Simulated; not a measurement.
**The first electron to leave Ti²⁺**

Aim: remove one electron from each of the outer sub-shells of Ti²⁺ ([Ar] 3d2) in turn, let the ion relax, and find the cheapest removal. The parent's configuration is the lowest that an earlier search found at this level.

Program: a radial shooting solver on a logarithmic mesh, Libxc functionals. Level of theory: scalar-relativistic Kohn-Sham, LDA (Slater exchange, Perdew-Wang correlation), spin-polarised, spherical densities, finite nucleus; open shells are filled with parallel spins first. These are calculated values, not measurements, unless marked.

5 further runs of the same task are left out: 5 set aside as unsound or not needed.

**The experiment to reproduce.**

From NIST: ionisation energy of Ti²⁺ 27.4917 eV.

How close the calculation comes is told below.

**1. The system**

* element: titanium (Z = 22)
* charge: +2
* electrons: 20
* configuration: [Ar] 3d2
* nuclear rms radius: 3.5921 fm

Outer shells as boxes (Hund's rule):

Ti²⁺
```
[Ar] core
3d [↑ ][↑ ][  ][  ][  ]
```

In the logs a row gives level, spin channel, occupation and eigenvalue; Etot, Ekin, Encl (electron-nucleus), Eh (Hartree) and Exc are energies, all in hartree; err is the last residual, it the number of iterations.

**2. The parent, Ti²⁺**

From an earlier run at this level the parent has E = -850.969762 hartree and these outer levels (eV):

```
  level  occupation  energy (eV)
  2p up           3      -460.01
2p down           3      -459.51
  3s up           1      -78.989
3s down           1      -77.179
  3p up           3      -55.483
3p down           3      -53.700
  3d up           2      -20.598
3d down           0      -18.930
```

**3. Remove 3d: [Ar] 3d1**

Settings of this run:

```text
Z 22
configuration [Ar] 3d1
relativity scalar-relativistic
functional lda,pw
spin polarised
nucleus finite rms 3.5921 fm
c 137.035999084
```

The log of the run:

```text
1s      1   1.0000        -179.68961326
2s      1   1.0000         -20.93631221
2p      1   3.0000         -17.57078607
3s      1   1.0000          -3.49985281
3p      1   3.0000          -2.62395058
3d      1   1.0000          -1.30067204
1s      2   1.0000        -179.68973641
2s      2   1.0000         -20.92158526
2p      2   3.0000         -17.55925414
3s      2   1.0000          -3.46088458
3p      2   3.0000          -2.58575817
3d      2   0.0000          -1.26424224
Etot -849.9490043444998
Ekin 856.6974720971132
Encl -1999.5665056104021
Eh 332.1098516588162
Exc -39.18982249002705
err 3.6845869316647726e-10
it 15
```

E − E(parent) = 27.776 eV.

**4. Remove 3p: [Ne] 3s2 3p5 3d2**

Settings, as their differences from step 3:

```diff
@@ -1,3 +1,3 @@
 Z 22
-configuration [Ar] 3d1
+configuration [Ne] 3s2 3p5 3d2
 relativity scalar-relativistic
```

The log of the run:

```text
1s      1   1.0000        -179.85729765
2s      1   1.0000         -21.02123777
2p      1   3.0000         -17.66604851
3s      1   1.0000          -3.57860175
3p      1   3.0000          -2.69999503
3d      1   2.0000          -1.36531911
1s      2   1.0000        -179.84239242
2s      2   1.0000         -20.97630450
2p      2   3.0000         -17.62408131
3s      2   1.0000          -3.44744379
3p      2   2.0000          -2.57306918
3d      2   0.0000          -1.25146962
Etot -848.7023325335551
Ekin 855.453330762178
Encl -1995.8162661153183
Eh 330.7977969732432
Exc -39.13719415365803
err 6.971511674997289e-10
it 15
```

E − E(parent) = 61.700 eV.

**5. Remove 3s: [Ne] 3s1 3p6 3d2**

Settings of this run:

```text
Z 22
configuration [Ne] 3s1 3p6 3d2
relativity scalar-relativistic
functional lda,pw
spin polarised
nucleus finite rms 3.5921 fm
c 137.035999084
```

The log of the run:

```text
1s      1   1.0000        -179.87871355
2s      1   1.0000         -21.04834919
2p      1   3.0000         -17.68858820
3s      1   1.0000          -3.59552525
3p      1   3.0000          -2.71510957
3d      1   2.0000          -1.37849923
1s      2   1.0000        -179.85927095
2s      2   1.0000         -20.99846776
2p      2   3.0000         -17.64571106
3s      2   0.0000          -3.45928090
3p      2   3.0000          -2.58482361
3d      2   0.0000          -1.26306474
Etot -847.8279015714633
Ekin 854.5479253601711
Encl -1993.7178653258068
Eh 330.44149267438786
Exc -39.0994542802155
err 2.67934803017927e-09
it 14
```

E − E(parent) = 85.494 eV.

**6. Remove 2p: [He] 2s2 2p5 3s2 3p6 3d2**

Settings of this run:

```text
Z 22
configuration [He] 2s2 2p5 3s2 3p6 3d2
relativity scalar-relativistic
functional lda,pw
spin polarised
nucleus finite rms 3.5921 fm
c 137.035999084
```

The log of the run:

```text
1s      1   1.0000        -181.91441014
2s      1   1.0000         -22.20392773
2p      1   3.0000         -19.00827677
3s      1   1.0000          -3.70696783
3p      1   3.0000          -2.82322384
3d      1   2.0000          -1.44742853
1s      2   1.0000        -181.78269715
2s      2   1.0000         -21.97590343
2p      2   2.0000         -18.75660497
3s      2   1.0000          -3.60589858
3p      2   3.0000          -2.72402667
3d      2   0.0000          -1.35687641
Etot -833.1640925576278
Ekin 839.8808826285361
Encl -1951.3513810136524
Eh 316.13233090540535
Exc -37.82592507791696
err 1.7369232412094876e-09
it 13
```

E − E(parent) = 484.52 eV.

**7. Ion rearranged (move 3d to 4s after a removal): [Ar] 4s1**

Settings of this run:

```text
Z 22
configuration [Ar] 4s1
relativity scalar-relativistic
functional lda,pw
spin polarised
nucleus finite rms 3.5921 fm
c 137.035999084
```

The log of the run:

```text
1s      1   1.0000        -179.99604878
2s      1   1.0000         -21.28248749
2p      1   3.0000         -17.91453383
3s      1   1.0000          -3.75407586
3p      1   3.0000          -2.86821739
4s      1   1.0000          -1.09932529
1s      2   1.0000        -179.99294566
2s      2   1.0000         -21.27951996
2p      2   3.0000         -17.91170232
3s      2   1.0000          -3.74701264
3p      2   3.0000          -2.85976336
4s      2   0.0000          -1.04791515
Etot -849.5792230847202
Ekin 856.3637387296519
Encl -1993.444247590674
Eh 326.33076687384244
Exc -38.829481097540565
err 3.4989743429957238e-09
it 14
```

E − E(parent) = 37.838 eV.

**8. Ion rearranged (move 3d to 4p after a removal): [Ar] 4p1**

Settings, as their differences from step 7:

```diff
@@ -1,3 +1,3 @@
 Z 22
-configuration [Ar] 4s1
+configuration [Ar] 4p1
 relativity scalar-relativistic
```

The log of the run:

```text
1s      1   1.0000        -180.03109294
2s      1   1.0000         -21.31883538
2p      1   3.0000         -17.95073571
3s      1   1.0000          -3.78889893
3p      1   3.0000          -2.90216518
4p      1   1.0000          -0.90100751
1s      2   1.0000        -180.02873452
2s      2   1.0000         -21.31656016
2p      2   3.0000         -17.94793045
3s      2   1.0000          -3.78323843
3p      2   3.0000          -2.89552935
4p      2   0.0000          -0.85165251
Etot -849.3632370739058
Ekin 856.1445629777722
Encl -1992.373926330948
Eh 325.66048124521694
Exc -38.794354965946866
err 3.483601086247108e-09
it 14
```

E − E(parent) = 43.716 eV.

**9. What came out**

```
                                          case       final configuration  Δ-SCF (eV)  −ε of the level emptied (eV)
                                     remove 3d                  [Ar] 3d1      27.776                        20.598
ion rearranged (move 3d to 4s after a removal)                  [Ar] 4s1      37.838                             -
ion rearranged (move 3d to 4p after a removal)                  [Ar] 4p1      43.716                             -
                                     remove 3p          [Ne] 3s2 3p5 3d2      61.700                        53.700
                                     remove 3s          [Ne] 3s1 3p6 3d2      85.494                        77.179
                                     remove 2p  [He] 2s2 2p5 3s2 3p6 3d2      484.52                        459.51
```

In words: Removal from 3d costs least (27.776 eV), ahead of 3p (61.700 eV). 3d is also the highest occupied level of the parent. NIST lists 27.492 eV (measured), between the same two configurations. Open shells are spherical and high-spin; term and fine-structure splittings are not resolved.

Run times: 7 timed runs behind this took 0.1 to 0.11 s of wall time each (median 0.1 s), on one thread (processor not recorded).
